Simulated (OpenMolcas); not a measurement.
# Pd⁴⁺ among point charges: CASSCF and CASPT2 levels and susceptibility, part 2 of 2

How does a field of 4 point charges split the states of Pd⁴⁺, and what χT follows?

OpenMolcas 26.06; ANO-RCC-VDZP, DKH2, active space 6 electrons in 5 orbitals (4d), orbitals: per spin and parity. Surroundings: 4 point charges of -1 e arranged as a tetrahedron (Td), 2.12 Å from the ion. Earlier steps stand in the parts before.

## 7. CASPT2: IPEA 0.25, imaginary shift 0.1 (closed shells correlated: 4s 4p)

Contents of a.inp:

```
>>> COPY JOB001 $Project.JobIph
&CASPT2
Multistate=5 1 2 3 4 5
NoMult
Frozen=14
IPEA=0.25
Imaginary=0.1
MaxIter=60
WThr=0.0 0.3 0.05
PrWF=0.5
NoMix
>>> COPY JOB002 $Project.JobIph
&CASPT2
Multistate=45 1 2 3 4 5 6 7 8 9 10 11 12 13 14 15 16 17 18 19 20 21 22
23 24 25 26 27 28 29 30 31 32 33 34 35 36 37 38 39 40 41 42 43 44 45
NoMult
Frozen=14
IPEA=0.25
Imaginary=0.1
MaxIter=60
WThr=0.0 0.3 0.05
PrWF=0.5
NoMix
>>> COPY JOB003 $Project.JobIph
&CASPT2
Multistate=50 1 2 3 4 5 6 7 8 9 10 11 12 13 14 15 16 17 18 19 20 21 22
23 24 25 26 27 28 29 30 31 32 33 34 35 36 37 38 39 40 41 42 43 44 45 46
47 48 49 50
NoMult
Frozen=14
IPEA=0.25
Imaginary=0.1
MaxIter=60
WThr=0.0 0.3 0.05
PrWF=0.5
NoMix
```

Output:

```text
Orbital specifications:
      -----------------------

      Symmetry species                           1
                                                 a
      Frozen orbitals                           14
      Inactive orbitals                          4
      Active orbitals                            5
      Secondary orbitals                        20
      Deleted orbitals                           0
      Number of basis functions                 43
Type of calculation                        SS-CASPT2
      Fock operator                              state-specific
      IPEA shift                                 0.25
      Real shift                                 0.00
      Imaginary shift                            0.10
      The input orbitals will be transformed to quasi-canonical
Reference energy:       -5042.1620282582
      E2 (Non-variational):      -0.2496522112
      Shift correction:          -0.0000954747
      E2 (Variational):          -0.2497476859
      Total energy:           -5042.4117759441
      Residual norm:              0.0000000503
      Reference weight:           0.95513
      Contributions to the CASPT2 correlation energy
      Active & Virtual Only:         -0.0789371156
      One Inactive Excited:          -0.1176855790
      Two Inactive Excited:          -0.0530295166
Reference energy:       -5042.1620282582
      E2 (Non-variational):      -0.2496529671
      Shift correction:          -0.0000955021
      E2 (Variational):          -0.2497484693
      Total energy:           -5042.4117767274
      Residual norm:              0.0000000508
      Reference weight:           0.95512
      Contributions to the CASPT2 correlation energy
      Active & Virtual Only:         -0.0789380708
      One Inactive Excited:          -0.1176854175
      Two Inactive Excited:          -0.0530294788
::    CASPT2 Root  1     Total energy:  -5042.41177594
::    CASPT2 Root  2     Total energy:  -5042.41177673
::    CASPT2 Root  3     Total energy:  -5042.40705091
::    CASPT2 Root  4     Total energy:  -5042.40691964
::    CASPT2 Root  5     Total energy:  -5042.40705663
Orbital specifications:
      -----------------------

      Symmetry species                           1
                                                 a
      Frozen orbitals                           14
      Inactive orbitals                          4
      Active orbitals                            5
      Secondary orbitals                        20
      Deleted orbitals                           0
      Number of basis functions                 43
Type of calculation                        SS-CASPT2
      Fock operator                              state-specific
      IPEA shift                                 0.25
      Real shift                                 0.00
      Imaginary shift                            0.10
      The input orbitals will be transformed to quasi-canonical
Reference energy:       -5042.0662929927
      E2 (Non-variational):      -0.2529469694
      Shift correction:          -0.0000959489
      E2 (Variational):          -0.2530429182
      Total energy:           -5042.3193359109
      Residual norm:              0.0000007183
      Reference weight:           0.95459
      Contributions to the CASPT2 correlation energy
      Active & Virtual Only:         -0.0755161871
      One Inactive Excited:          -0.1286149415
      Two Inactive Excited:          -0.0488158408
Reference energy:       -5042.0662929927
      E2 (Non-variational):      -0.2529241937
      Shift correction:          -0.0000959119
      E2 (Variational):          -0.2530201056
      Total energy:           -5042.3193130983
      Residual norm:              0.0000007199
      Reference weight:           0.95460
      Contributions to the CASPT2 correlation energy
      Active & Virtual Only:         -0.0755239124
      One Inactive Excited:          -0.1286007770
      Two Inactive Excited:          -0.0487995043
::    CASPT2 Root  1     Total energy:  -5042.31933591
::    CASPT2 Root  2     Total energy:  -5042.31931310
::    CASPT2 Root  3     Total energy:  -5042.31934817
::    CASPT2 Root  4     Total energy:  -5042.31887945
::    CASPT2 Root  5     Total energy:  -5042.31888184
::    CASPT2 Root  6     Total energy:  -5042.31640186
::    CASPT2 Root  7     Total energy:  -5042.31653172
::    CASPT2 Root  8     Total energy:  -5042.31652420
::    CASPT2 Root  9     Total energy:  -5042.31593509
::    CASPT2 Root 10     Total energy:  -5042.31588119
::    CASPT2 Root 11     Total energy:  -5042.31586552
::    CASPT2 Root 12     Total energy:  -5042.31656051
::    CASPT2 Root 13     Total energy:  -5042.31643409
::    CASPT2 Root 14     Total energy:  -5042.31644787
::    CASPT2 Root 15     Total energy:  -5042.31123293
::    CASPT2 Root 16     Total energy:  -5042.31003086
::    CASPT2 Root 17     Total energy:  -5042.30973309
::    CASPT2 Root 18     Total energy:  -5042.31010370
::    CASPT2 Root 19     Total energy:  -5042.30603647
::    CASPT2 Root 20     Total energy:  -5042.30580863
::    CASPT2 Root 21     Total energy:  -5042.30566087
::    CASPT2 Root 22     Total energy:  -5042.29990629
::    CASPT2 Root 23     Total energy:  -5042.29783126
::    CASPT2 Root 24     Total energy:  -5042.29779439
::    CASPT2 Root 25     Total energy:  -5042.29790318
::    CASPT2 Root 26     Total energy:  -5042.29721175
::    CASPT2 Root 27     Total energy:  -5042.29739531
::    CASPT2 Root 28     Total energy:  -5042.29412145
::    CASPT2 Root 29     Total energy:  -5042.29414738
::    CASPT2 Root 30     Total energy:  -5042.29411700
Orbital specifications:
      -----------------------

      Symmetry species                           1
                                                 a
      Frozen orbitals                           14
      Inactive orbitals                          4
      Active orbitals                            5
      Secondary orbitals                        20
      Deleted orbitals                           0
      Number of basis functions                 43
Type of calculation                        SS-CASPT2
      Fock operator                              state-specific
      IPEA shift                                 0.25
      Real shift                                 0.00
      Imaginary shift                            0.10
      The input orbitals will be transformed to quasi-canonical
Reference energy:       -5042.0187447704
      E2 (Non-variational):      -0.2543528996
      Shift correction:          -0.0000975173
      E2 (Variational):          -0.2544504169
      Total energy:           -5042.2731951873
      Residual norm:              0.0000005237
      Reference weight:           0.95416
      Contributions to the CASPT2 correlation energy
      Active & Virtual Only:         -0.0736593110
      One Inactive Excited:          -0.1342695076
      Two Inactive Excited:          -0.0464240810
Reference energy:       -5042.0187447704
      E2 (Non-variational):      -0.2541289425
      Shift correction:          -0.0000972551
      E2 (Variational):          -0.2542261977
      Total energy:           -5042.2729709681
      Residual norm:              0.0000005282
      Reference weight:           0.95424
      Contributions to the CASPT2 correlation energy
      Active & Virtual Only:         -0.0736015033
      One Inactive Excited:          -0.1341243507
      Two Inactive Excited:          -0.0464030885
::    CASPT2 Root  1     Total energy:  -5042.27319519
::    CASPT2 Root  2     Total energy:  -5042.27297097
::    CASPT2 Root  3     Total energy:  -5042.27280415
::    CASPT2 Root  4     Total energy:  -5042.27255929
::    CASPT2 Root  5     Total energy:  -5042.27251581
::    CASPT2 Root  6     Total energy:  -5042.27230346
::    CASPT2 Root  7     Total energy:  -5042.26966443
::    CASPT2 Root  8     Total energy:  -5042.26961225
::    CASPT2 Root  9     Total energy:  -5042.26961780
::    CASPT2 Root 10     Total energy:  -5042.26984290
::    CASPT2 Root 11     Total energy:  -5042.26980815
::    CASPT2 Root 12     Total energy:  -5042.26968778
::    CASPT2 Root 13     Total energy:  -5042.27000128
::    CASPT2 Root 14     Total energy:  -5042.26900492
::    CASPT2 Root 15     Total energy:  -5042.26900715
::    CASPT2 Root 16     Total energy:  -5042.26899568
::    CASPT2 Root 17     Total energy:  -5042.26378813
::    CASPT2 Root 18     Total energy:  -5042.26382729
::    CASPT2 Root 19     Total energy:  -5042.26109800
::    CASPT2 Root 20     Total energy:  -5042.26099405
::    CASPT2 Root 21     Total energy:  -5042.26109235
::    CASPT2 Root 22     Total energy:  -5042.25829583
::    CASPT2 Root 23     Total energy:  -5042.24608621
::    CASPT2 Root 24     Total energy:  -5042.24788399
::    CASPT2 Root 25     Total energy:  -5042.24790694
::    CASPT2 Root 26     Total energy:  -5042.24270532
::    CASPT2 Root 27     Total energy:  -5042.24270412
::    CASPT2 Root 28     Total energy:  -5042.24273160
::    CASPT2 Root 29     Total energy:  -5042.21540065
::    CASPT2 Root 30     Total energy:  -5042.21542255
```

This run took 7.5 s in all on 1 thread of Arm Neoverse V2, shared host.

SS-CASPT2: lowest energy less the reference's lowest, -0.2497 hartree; reference weights 0.945 to 0.955.

Spin-free states, with their symmetry labels:

| state | degeneracy | E (cm-1) | free-ion L (%) |
| --- | --- | --- | --- |
| 5E | 2 | 0 | D (100) |
| 5T2 | 3 | 1046 | D (100) |
| 3T1 | 3 | 20289 | H (96) |
| 3E | 2 | 20388 | H (100) |
| 3T2 | 3 | 20914 | H (98) |
| 3T1 | 3 | 20915 | P (72) |
| 3T1 | 3 | 21044 | H (95) |
| 3A2 | 1 | 22067 | F (100) |
| 3T2 | 3 | 22347 | F (96) |
| 3T1 | 3 | 23251 | F (76) |
| 3A1 | 1 | 24553 | G (100) |
| 3T1 | 3 | 25005 | G (95) |
| 3E | 2 | 25124 | G (99) |
| 3T2 | 3 | 25821 | G (98) |
| 1E | 2 | 30440 | I (97) |
| 1T2 | 3 | 30540 | I (96) |
| 1A2 | 1 | 30611 | I (100) |
| 3E | 2 | 30860 | D (100) |
| 1A1 | 1 | 31116 | I (85) |
| 1T1 | 3 | 31165 | I (89) |
| 1T2 | 3 | 31197 | I (92) |
| 1T2 | 3 | 31335 | G (89) |
| 3T2 | 3 | 31340 | D (100) |
| 1E | 2 | 32475 | G (98) |

With spin-orbit coupling:

| E (cm-1) | Degeneracy | Label | 2S+1 |
| --- | --- | --- | --- |
| 0 | 1 | A1 | 5 |
| 79 | 3 | T1 | 5 |
| 140 | 2 | E | 5 |
| 350 | 3 | T2 | 5 |
| 1830 | 1 | A2 | 5 |
| 2320 | 3 | T2 | 5 |
| 2760 | 3 | T1 | 5 |
| 3490 | 2 | E | 5 |
| 3830 | 3 | T2 | 5 |
| 4470 | 3 | T1 | 5 |
| 4830 | 1 | A1 | 5 |
| 20020 | 2 | E | 3 |
| 20100 | 3 | T2 | 3 |
| 20610 | 3 | T2 | 3 |
| 20860 | 3 | T1 | 3 |
| 20930 | 1 | A1 | 3 |
| 21230 | 2 | E | 3 |
| 21240 | 3 | T2 | 3 |
| 21280 | 3 | T1 | 3 |
| 21630 | 3 | T1 | 3 |
| 21630 | 1 | A1 | 3 |
| 21630 | 1 | A2 | 3 |
| 21680 | 2 | E | 3 |
| 21710 | 3 | T2 | 3 |

Powder χT (cm³ K/mol): 0.20 at 2 K, 0.49 at 5 K, 0.98 at 10 K, 1.95 at 20 K, 3.93 at 50 K, 4.84 at 100 K, 5.12 at 150 K, 5.26 at 200 K, 5.33 at 250 K, 5.38 at 300 K.

## 8. The methods side by side

A. CASSCF
B. SS-CASPT2, IPEA 0.25, imaginary shift 0.1 (closed shells correlated: 4s 4p)

| method | ground state | first state of that spin (cm-1) | first gap with spin-orbit (cm-1) | χT at 300 K |
| --- | --- | --- | --- | --- |
| A | 5E | 5T2 1017 | 78.7 | 5.40 |
| B | 5E | 5T2 1046 | 79.2 | 5.38 |

## 9. Results

This closing draws on all 2 parts.

| quantity | value |
| --- | --- |
| method | SS-CASPT2, IPEA 0.25, imaginary shift 0.1 (closed shells correlated: 4s 4p) |
| spin-free ground state | 5E, 2-fold in its orbital part |
| first state of the same spin within the active space | 5T2 at 1050 cm⁻¹ |
| lowest level | 1-fold A1 |
| next level | 79.2 cm⁻¹ |
| χT at 300 K | 5.38 cm³ K/mol |
| effective moment at 300 K | 6.56 μB |

Cost by method:

| method | time of its own steps | time with the reference |
| --- | --- | --- |
| A. CASSCF | 21 s | 21 s |
| B. SS-CASPT2, IPEA 0.25, imaginary shift 0.1, +4s 4p | 7.5 s | 29 s |

Times are of one thread on a shared host.

In words: The spin-free ground state (5E) comes to 100 % from free-ion D terms and keeps the highest spin of the shell. χT at 300 K is 5.38, against 3.01 cm³ K/mol for the spin alone, so orbital moment adds to it. An active space of the d shell alone favours high spin; real ions in strong fields can be low spin. CASPT2 does not keep the components of a term degenerate, and the means are used. An orbital doublet at a regular site is open to a Jahn-Teller distortion, which this geometry leaves out. The field of point charges can differ much from that of real complexes. This is an electrostatic model: the charges have no orbitals.
